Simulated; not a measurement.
**InCl3: short molecular dynamics**

This session takes InCl3 and sets out to run short molecular dynamics at set temperatures.

Method: DFT PBEsol, scalar-relativistic, plane waves, PAW.

### Step 1. The structure to begin with

The structure is hexagonal, space group P6_3/mmc (No. 194). Conventional cell: a = 9.589 Å, b = 9.589 Å, c = 3.411 Å, α = 90.00°, β = 90.00°, γ = 120.00°. In (site symmetry -6m2) has 6 Cl at 2.56 Å as nearest neighbours. Cl (site symmetry mm2) is surrounded by 2 In at 2.56 Å.

As a file:

```
CELL_PARAMETERS angstrom
9.58868 0.00000 0.00000
-4.79434 8.30404 0.00000
0.00000 0.00000 3.41145
ATOMIC_POSITIONS crystal
In 0.66667 0.33333 0.25000
In 0.33333 0.66667 0.75000
Cl 0.78184 0.21816 0.75000
Cl 0.43633 0.21816 0.75000
Cl 0.78184 0.56367 0.75000
Cl 0.21816 0.78184 0.25000
Cl 0.56367 0.78184 0.25000
Cl 0.21816 0.43633 0.25000
```

Source of the structure: the Materials Project (structure only).

### Step 2. A first look at the start

Contents of input.yaml:

```yaml
crystal:
  lattice:
    - [9.5886843364, 0.0, 0.0]
    - [-4.7943421682, 8.3040442242, 0.0]
    - [0.0, 0.0, 3.4114467418]
  atoms:
    - { symbol: In, position: [0.66666667, 0.33333333, 0.25] }
    - { symbol: In, position: [0.33333333, 0.66666667, 0.75] }
    - { symbol: Cl, position: [0.78183749, 0.21816251, 0.75] }
    - { symbol: Cl, position: [0.43632502, 0.21816251, 0.75] }
    - { symbol: Cl, position: [0.78183749, 0.56367498, 0.75] }
    - { symbol: Cl, position: [0.21816251, 0.78183749, 0.25] }
    - { symbol: Cl, position: [0.56367498, 0.78183749, 0.25] }
    - { symbol: Cl, position: [0.21816251, 0.43632502, 0.25] }
basis:
  ecutwfc: 420
kpoints:
  mp_grid: { grid: [3, 3, 6] }
hamiltonian:
  xc: pbesol
scf:
  occupations: { method: gaussian, width: 0.1 }
output:
  forces: true
  stress: true
  eigenvalues: true
```

Started as:

```
$ dft run input.yaml --threads 4 --pin off --max-ram 5120MiB --backend cpu --events-out ev --progress --plain --runs-dir out
```

The log of the run, shortened:

```text
Warning: RAYON_NUM_THREADS=4 ignored (pool sized by the plan → 4); use --threads N
[...]
Pseudopotentials: kind: paw
Pseudopotential: In, paw, valence charge 13, recommended cutoff 420 eV (normal), In.paw
Pseudopotential: Cl, paw, valence charge 7, recommended cutoff 420 eV (normal), Cl.paw
Functional definition: PBEsol
[...]
Crystal: 8 atoms, lattice volume = 271.636 Å³
Basis set: ecut = 420 eV, 5297 PW (Γ), exchange–correlation on 144×144×48 points (8 copies of the dense FFT grid, shifted against one another)
Bands: 42, of which v1, the nominal top of the filled ones, is band 34 counted from 1 (33 counted from 0)
Symmetry: 24 space group operations
Space group: P63/mmc (ITA 194), of the structure as read, at distance tolerance 6.5e-5 Å
k-points: 12 of 54
[...]
SCF iter   1: F=—  HF=-17423.577355 eV  |F-HF|=—  |Δ(HF+E_count)|=         —  Δρ=3.30e-3  dr2=3.13e-2  ethr=1.77e-3  ⟨swp⟩=6.9  Hψ=2120  notcnv=0  defer=6
[...]
SCF iter   6: F=-17423.570374 eV  HF=-17423.570374 eV  |F-HF|=5.21e-9  |Δ(HF+E_count)|=   6.77e-7  Δρ=3.64e-6  dr2=6.12e-8  ethr=1.47e-10  ⟨swp⟩=9.9  Hψ=2337  notcnv=0
[...]
SCF converged after 6 iterations
Free energy (F): -17423.570374 eV
[...]
E sigma→0 (E₀):  -17423.570374 eV
Fermi energy:    1.541294 eV
[...]
--- Forces (eV/Å), atoms counted from 1 ---
  atom   1  In    -0.00000000     0.00000000     0.00000000
  atom   2  In    -0.00000000    -0.00000000     0.00000000
  atom   3  Cl    -0.08957196     0.05171440     0.00000000
  atom   4  Cl     0.08957196     0.05171440     0.00000000
  atom   5  Cl     0.00000000    -0.10342879     0.00000000
  atom   6  Cl     0.08957196    -0.05171440     0.00000000
  atom   7  Cl    -0.08957196    -0.05171440     0.00000000
  atom   8  Cl    -0.00000000     0.10342879     0.00000000
[...]
--- Stress (GPa, compression-positive) ---
       -0.320794       0.000000       0.000000
        0.000000      -0.320794       0.000000
        0.000000       0.000000      -0.688544
  P = ⅓ Tr σ = -0.4434 GPa (-4.434 kbar)
--- Band table (eV; the first three rows and the last of 12) ---
[...]
```

Run time: 4.2 s. Hardware: 4 threads of Arm Neoverse N1, shared host; peak memory 0.73 GiB.

The cell is taken as given, not relaxed at this level.

### Step 3. The perfect supercell on the trajectory's mesh

Contents of input.yaml:

```yaml
crystal:
  lattice:
    - [0.0, 0.0, 6.8228934836]
    - [9.5886843364, 0.0, 0.0]
    - [-4.7943421682, 8.3040442242, 0.0]
  atoms:
    - { symbol: In, position: [0.125, 0.6666666667, 0.3333333333] }
    - { symbol: In, position: [0.625, 0.6666666667, 0.3333333333] }
    - { symbol: In, position: [0.375, 0.3333333333, 0.6666666667] }
    - { symbol: In, position: [0.875, 0.3333333333, 0.6666666667] }
    - { symbol: Cl, position: [0.375, 0.78183749, 0.21816251] }
    - { symbol: Cl, position: [0.875, 0.78183749, 0.21816251] }
    - { symbol: Cl, position: [0.375, 0.43632502, 0.21816251] }
    - { symbol: Cl, position: [0.875, 0.43632502, 0.21816251] }
    - { symbol: Cl, position: [0.375, 0.78183749, 0.56367498] }
    - { symbol: Cl, position: [0.875, 0.78183749, 0.56367498] }
    - { symbol: Cl, position: [0.125, 0.21816251, 0.78183749] }
    - { symbol: Cl, position: [0.625, 0.21816251, 0.78183749] }
    - { symbol: Cl, position: [0.125, 0.56367498, 0.78183749] }
    - { symbol: Cl, position: [0.625, 0.56367498, 0.78183749] }
    - { symbol: Cl, position: [0.125, 0.21816251, 0.43632502] }
    - { symbol: Cl, position: [0.625, 0.21816251, 0.43632502] }
  symmetry: { detect: false }
basis:
  ecutwfc: 420
kpoints:
  mp_grid: { grid: [2, 2, 2], shift: [0.5, 0.5, 0.5] }
hamiltonian:
  xc: pbesol
scf:
  occupations: { method: gaussian, width: 0.1 }
output:
  forces: true
  stress: true
  eigenvalues: true
```

Started as:

```
$ dft run input.yaml --threads 4 --pin off --max-ram 5120MiB --backend cpu --events-out ev --progress --plain --runs-dir out
```

The log of the run, shortened:

```text
Warning: RAYON_NUM_THREADS=4 ignored (pool sized by the plan → 4); use --threads N
[...]
[... 4 set-up lines as earlier in the session ...]
[...]
Crystal: 16 atoms, lattice volume = 543.272 Å³
Basis set: ecut = 420 eV, 10565 PW (Γ), exchange–correlation on 96×144×144 points (8 copies of the dense FFT grid, shifted against one another)
Bands: 84, of which v1, the nominal top of the filled ones, is band 68 counted from 1 (67 counted from 0)
Symmetry: 1 space group operations
k-points: 4 of 8 (time reversal used)
[...]
SCF iter   1: F=—  HF=-34847.238305 eV  |F-HF|=—  |Δ(HF+E_count)|=         —  Δρ=3.47e-3  dr2=7.12e-2  ethr=1.77e-3  ⟨swp⟩=6.5  Hψ=1321  notcnv=0  defer=6
[...]
SCF iter   7: F=-34847.221439 eV  HF=-34847.221439 eV  |F-HF|=6.72e-9  |Δ(HF+E_count)|=   2.93e-8  Δρ=1.27e-6  dr2=1.61e-8  ethr=7.35e-11  ⟨swp⟩=9.5  Hψ=1346  notcnv=0
[...]
SCF converged after 7 iterations
Free energy (F): -34847.221439 eV
[...]
E sigma→0 (E₀):  -34847.221439 eV
Fermi energy:    1.627916 eV
[...]
--- Forces (eV/Å), atoms counted from 1 ---
  atom   1  In     0.00001520    -0.00000948     0.00000049
  atom   2  In     0.00001393    -0.00001087     0.00000011
  atom   3  In     0.00001476     0.00000520    -0.00000231
  atom   4  In     0.00001468     0.00000420     0.00000222
  atom   5  Cl    -0.09087247     0.05246514     0.00000009
  atom   6  Cl    -0.09085525     0.05245344    -0.00000015
  atom   7  Cl     0.09080185     0.05245731     0.00000009
  atom   8  Cl     0.09080571     0.05245522    -0.00000015
[...]
--- Stress (GPa, compression-positive) ---
       -0.320173       0.000126       0.000000
        0.000126      -0.320022      -0.000000
        0.000000      -0.000000      -0.858982
  P = ⅓ Tr σ = -0.4997 GPa (-4.997 kbar)
--- Band table (eV) ---
[...]
```

Wall time 8 s (4 threads of Arm Neoverse N1, shared host); peak memory 1.2 GiB.

### Step 4. Dynamics at 1200 K

17 steps of 3 fs with no thermostat (constant energy), velocities drawn for 1200 K, at 1.04 times the reference volume.

Edit input.yaml of step 3 so:

```diff
@@ -2,5 +2,5 @@
   lattice:
-    - [0.0, 0.0, 6.8228934836]
-    - [9.5886843364, 0.0, 0.0]
-    - [-4.7943421682, 8.3040442242, 0.0]
+    - [0.0, 0.0, 6.9126786942]
+    - [9.7148657057, 0.0, 0.0]
+    - [-4.8574328528, 8.4133204955, 0.0]
   atoms:
@@ -22,3 +22,2 @@
     - { symbol: Cl, position: [0.625, 0.21816251, 0.43632502] }
-  symmetry: { detect: false }
 basis:
@@ -30,3 +29,5 @@
 scf:
-  occupations: { method: gaussian, width: 0.1 }
+  occupations: { method: fermi_dirac, width: 0.1034 }
+  lower_state_search: "off"
+  convergence: { dr2_threshold: 1.0e-07 }
 output:
@@ -34,2 +35,8 @@
   stress: true
-  eigenvalues: true
+md:
+  timestep: 3.0
+  n_steps: 17
+  ensemble: nve
+  temperature: 1200.0
+  initial_velocities: maxwell_boltzmann
+  seed: 6689
```

Started as:

```
$ dft run input.yaml --threads 4 --pin off --max-ram 5120MiB --backend cpu --events-out ev --progress --plain --runs-dir out
```

The log of the run, shortened:

```text
Warning: md: disabling space-group detection — thermal motion breaks the input geometry's symmetry, so no spatial operation reduces the k-mesh or symmetrises the density; time reversal is kept, so that k and −k are solved as one point where they differ and the mesh holds both, and exact [...]
Warning: output.stress: scf.convergence.dr2_threshold = 1e-7 eV (the SCF's general default) is looser than the 1.6e-9 eV advised for a printed stress (1e-10 eV for each atom of the cell: 16). What an SCF threshold leaves in a stress goes as its square root, and in the free energy as the [...]
Warning: RAYON_NUM_THREADS=4 ignored (pool sized by the plan → 4); use --threads N
[...]
[... 4 set-up lines as earlier in the session ...]
[...]
Crystal: 16 atoms, lattice volume = 565.003 Å³
Basis set: ecut = 420 eV, 11051 PW (Γ), exchange–correlation on 96×144×144 points (8 copies of the dense FFT grid, shifted against one another)
Bands: 84, of which v1, the nominal top of the filled ones, is band 68 counted from 1 (67 counted from 0)
[... 1 set-up line as earlier in the session ...]
k-points: 4 of 8 (time reversal used)
[...]
SCF iter   1: F=—  HF=-34847.078731 eV  |F-HF|=—  |Δ(HF+E_count)|=         —  Δρ=3.37e-3  dr2=7.19e-2  ethr=1.77e-3  ⟨swp⟩=6.0  Hψ=1302  notcnv=0  defer=8
[...]
md step     0: t =     0.00 fs  T =  1200.0 K  F+E_penalty+E_count = -34847.06173229 eV  E_kin = 2.326680 eV  conserved = -34844.73505231 eV  P_inst = -1.3348 GPa  (7 SCF iters)
[...]
md step     4: t =    12.00 fs  T =  1071.8 K  F+E_penalty+E_count = -34846.81311695 eV  E_kin = 2.078175 eV  conserved = -34844.73494227 eV  P_inst = -0.6868 GPa  (7 SCF iters)
[...]
md step     5: t =    15.00 fs  T =   994.3 K  F+E_penalty+E_count = -34846.66233135 eV  E_kin = 1.927772 eV  conserved = -34844.73455959 eV  P_inst = -0.4379 GPa  (3 SCF iters)
SCF iter   1: F=—  HF=-34846.485948 eV  |F-HF|=—  |Δ(HF+E_count)|=         —  Δρ=6.87e-5  dr2=9.45e-6  ethr=3.62e-8  ⟨swp⟩=4.5  Hψ=917  notcnv=0  defer=8
```

### Step 5. More of the same log: dynamics (nve) at 1200 K, volume x 1.04

The log, continued, shortened:

```text
[...]
SCF iter   2: F=—  HF=-34846.485946 eV  |F-HF|=—  |Δ(HF+E_count)|=   1.41e-6  Δρ=1.47e-5  dr2=3.68e-7  ethr=6.95e-9  ⟨swp⟩=2.5  Hψ=572  notcnv=0  defer=8
[...]
md step     6: t =    18.00 fs  T =   903.6 K  F+E_penalty+E_count = -34846.48594647 eV  E_kin = 1.751979 eV  conserved = -34844.73396746 eV  P_inst = -0.1741 GPa  (3 SCF iters)
[...]
md step     9: t =    27.00 fs  T =   612.5 K  F+E_penalty+E_count = -34845.91897096 eV  E_kin = 1.187644 eV  conserved = -34844.73132701 eV  P_inst = 0.5606 GPa  (2 SCF iters)
[...]
md step    12: t =    36.00 fs  T =   442.3 K  F+E_penalty+E_count = -34845.58751208 eV  E_kin = 0.857618 eV  conserved = -34844.72989431 eV  P_inst = 0.9111 GPa  (3 SCF iters)
[...]
md step    15: t =    45.00 fs  T =   487.5 K  F+E_penalty+E_count = -34845.67662857 eV  E_kin = 0.945204 eV  conserved = -34844.73142447 eV  P_inst = 0.7015 GPa  (3 SCF iters)
[...]
E sigma→0 (E₀):  -34845.883738 eV
Entropy (-TS):   -0.000006 eV (-0.000 meV/atom)
Fermi energy:    1.433871 eV
[...]
--- Forces (eV/Å), atoms counted from 1 ---
  atom   1  In     0.50576035     0.89558240    -0.07010907
  atom   2  In    -0.60708007     0.91931276     0.58905113
  atom   3  In     0.19516826    -0.28473654     0.42083844
  atom   4  In     0.48621679     0.90954651    -0.47797568
  atom   5  Cl     0.07758008    -0.59766831    -0.53927834
  atom   6  Cl     0.46444507     0.51169863     0.25732476
  atom   7  Cl    -0.02122750    -0.81458933    -0.04025184
  atom   8  Cl    -1.13404209    -0.44192315    -0.16543897
[...]
--- Stress (GPa, compression-positive) ---
        1.464814       0.451939       0.075673
        0.451938      -0.138933      -0.113994
        0.075672      -0.113994      -1.043864
  P = ⅓ Tr σ = 0.0940 GPa (0.940 kbar)
--- MD trajectory: 17 steps, t = 0.0 → 51.0 fs ---
  final state: T = 593.5 K   F+E_penalty+E_count = -34845.88374082 eV   E_kin = 1.150761 eV
  conserved energy: peak-to-peak 5.306e-3 eV (3.316e-4 eV/atom) over 51.0 fs
```

Wall time 2.1 min (4 threads of Arm Neoverse N1, shared host); peak memory 1.3 GiB.

### Step 6. Along the run

Step by step (energy changes from step 0; pressure with its kinetic part):

| time (fs) | T (K) | potential (meV/atom) | conserved (meV/atom) | pressure (GPa) |
| --- | --- | --- | --- | --- |
| 0.0 | 1200 | 0.0 | 0.00 | -1.3 |
| 3.0 | 1197 | 0.3 | -0.01 | -1.2 |
| 6.0 | 1175 | 3.0 | -0.01 | -1.1 |
| 9.0 | 1133 | 8.2 | -0.01 | -0.9 |
| 12.0 | 1072 | 15.5 | 0.01 | -0.7 |
| 15.0 | 994 | 25.0 | 0.03 | -0.4 |
| 18.0 | 904 | 36.0 | 0.07 | -0.2 |
| 21.0 | 805 | 48.0 | 0.12 | 0.1 |
| 24.0 | 706 | 60.1 | 0.17 | 0.3 |
| 27.0 | 612 | 71.4 | 0.23 | 0.6 |
| 30.0 | 534 | 81.0 | 0.28 | 0.7 |
| 33.0 | 476 | 88.1 | 0.31 | 0.9 |
| 36.0 | 442 | 92.1 | 0.32 | 0.9 |
| 39.0 | 435 | 93.0 | 0.31 | 0.9 |
| 42.0 | 451 | 91.0 | 0.27 | 0.8 |
| 45.0 | 488 | 86.6 | 0.23 | 0.7 |
| 48.0 | 537 | 80.5 | 0.18 | 0.5 |
| 51.0 | 594 | 73.6 | 0.13 | 0.3 |

Positions and forces at chosen times:

```xyz
16
Lattice="0.000 0.000 6.913 9.715 0.000 0.000 -4.857 8.413 0.000" Properties=species:S:1:pos:R:3:forces:R:3 pbc="T T T" time_fs=33.0 T_K=476
In    4.782    2.751    0.835    1.001    1.446    0.080
In    5.016    2.713    4.253   -0.998    1.482    1.383
In   -0.076    5.655    2.590    0.076   -0.562    0.330
In   -0.013    5.514    6.115    0.466    0.418   -0.332
Cl    6.559    2.014    2.699    1.190   -1.090   -1.375
Cl    6.472    1.698    6.044    0.632    0.357    0.482
Cl    3.150    2.181    2.567   -0.618   -0.936    0.130
Cl    3.483    1.795    6.004   -1.762   -0.755   -0.523
Cl    4.909    4.640    2.637    0.221    0.713   -0.454
Cl    4.651    4.863    5.960    0.335   -1.237    0.272
Cl   -1.458    6.680    0.964   -1.341    0.259   -0.228
Cl   -1.774    6.457    4.562    0.185   -0.223   -0.085
Cl    1.592    6.787    1.017    0.130   -0.720   -1.065
Cl    1.482    6.645    4.081    0.560    0.550    1.338
Cl   -0.084    3.562    0.802    0.084    0.799   -0.015
Cl    0.183    3.785    4.241   -0.163   -0.501    0.063
16
Lattice="0.000 0.000 6.913 9.715 0.000 0.000 -4.857 8.413 0.000" Properties=species:S:1:pos:R:3:forces:R:3 pbc="T T T" time_fs=51.0 T_K=594
In    4.772    2.769    0.820    0.506    0.896   -0.070
In    5.075    2.711    4.259   -0.607    0.919    0.589
In   -0.115    5.665    2.599    0.195   -0.285    0.421
In   -0.004    5.476    6.141    0.486    0.910   -0.478
Cl    6.677    2.007    2.624    0.078   -0.598   -0.539
Cl    6.490    1.668    6.092    0.464    0.512    0.257
Cl    3.078    2.276    2.564   -0.021   -0.815   -0.040
Cl    3.478    1.701    5.930   -1.134   -0.442   -0.165
Cl    4.960    4.645    2.613    0.330    0.559   -0.328
Cl    4.575    4.783    5.941    0.398   -1.036    0.282
Cl   -1.465    6.755    1.000   -1.327    0.135   -0.069
Cl   -1.798    6.362    4.684    0.011   -0.185   -0.270
Cl    1.545    6.817    0.989    0.262   -0.841   -0.986
Cl    1.418    6.729    4.088    0.431    0.503    1.138
Cl   -0.120    3.599    0.767    0.059    0.358    0.220
Cl    0.265    3.806    4.205   -0.132   -0.590    0.037
```

Pair distribution functions g(r) over the second half, up to half the cell's height:

```csv
r (Å),Cl-In,Cl-Cl,In-In
2.15,0.0,0.0,0.0
2.25,0.2,0.0,0.0
2.35,6.0,0.0,0.0
2.45,4.3,0.0,0.0
2.55,11.4,0.0,0.0
2.65,4.3,0.0,0.0
2.75,8.0,0.0,0.0
2.85,0.0,0.0,0.0
2.95,0.0,0.5,0.0
3.05,0.0,2.2,0.0
3.15,0.0,1.3,0.0
3.25,0.0,1.2,0.0
3.35,0.0,2.0,5.0
```

(Continued in part 2 of 2.)
